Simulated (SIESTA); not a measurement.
Runs of SIESTA 5.4.2 on MoPd. It takes space group P-6m2 (No. 187, hexagonal). The conventional cell has a = 2.794 Å, b = 2.794 Å, c = 4.566 Å, α = 90.00°, β = 90.00°, γ = 120.00°. Around Pd (site symmetry -6m2) lie 6 Pd at 2.79 Å and 6 Mo at 2.80 Å. Around Mo (site symmetry -6m2) lie 6 Mo at 2.79 Å and 6 Pd at 2.80 Å. The cell comes from a database or a generator and needn't be the stable form of this composition.

```csv
task,potentials or basis,spin,cell,k mesh,gap on the mesh (eV),pressure (GPa)
single point,"PseudoDojo 0.4 standard (PBEsol files), DZP (energy shift 0.003 Ry; two zetas on semicore shells)",off,"atoms moved at random, drawn with an rms of 0.05 Å",11 × 11 × 6,none,-9.0
band structure,"PseudoDojo 0.4 standard (PBEsol files, fully relativistic), DZP (energy shift 0.003 Ry; two zetas on semicore shells)","non-collinear, zero start, SOC",as given,8 × 8 × 4,none,(a)
band structure,"PseudoDojo 0.4 standard (PBEsol files), DZP (energy shift 0.003 Ry; two zetas on semicore shells)",off,as given,11 × 11 × 6,none,-9.2
band structure,"PseudoDojo 0.4 standard (PBEsol files), DZP (energy shift 0.003 Ry; two zetas on semicore shells)",off,as given,8 × 8 × 4,none,-8.7
single point,"PseudoDojo 0.4 standard (PBEsol files), DZP (energy shift 0.003 Ry; two zetas on semicore shells)",off,as given,11 × 11 × 6,none,-9.2
```

Alike in all rows: level PBEsol; smearing fermi-dirac 0.05 eV; grid cutoff 800 Ry; energy shift 0.003 Ry.

Task: Estimate the missing entries.

Result: (a) -8.8.

Caveats: the basis of atomic orbitals isn't converged, which shifts pressures, moduli and gaps.

A k mesh can miss the band edges, and rows without SOC leave out spin-orbit coupling on Mo, Pd.

A gap of «none» marks a metal or a gap under the smearing width.

Wall-clock times with 2 atoms in the input: PBEsol band structure (2 runs), 88 s to 1.7 min each; PBEsol single point (2 runs), 2.1 to 2.2 min each; PBEsol band structure with spin-orbit coupling, 5.4 min. They ran on one thread of Arm Neoverse V1 or Intel Xeon 6975P-C (Granite Rapids). Launch command of the longest: `siesta < MoPd.fdf > MoPd.out 2>&1`. This isn't a like-for-like benchmark. The hosts were shared with other jobs.
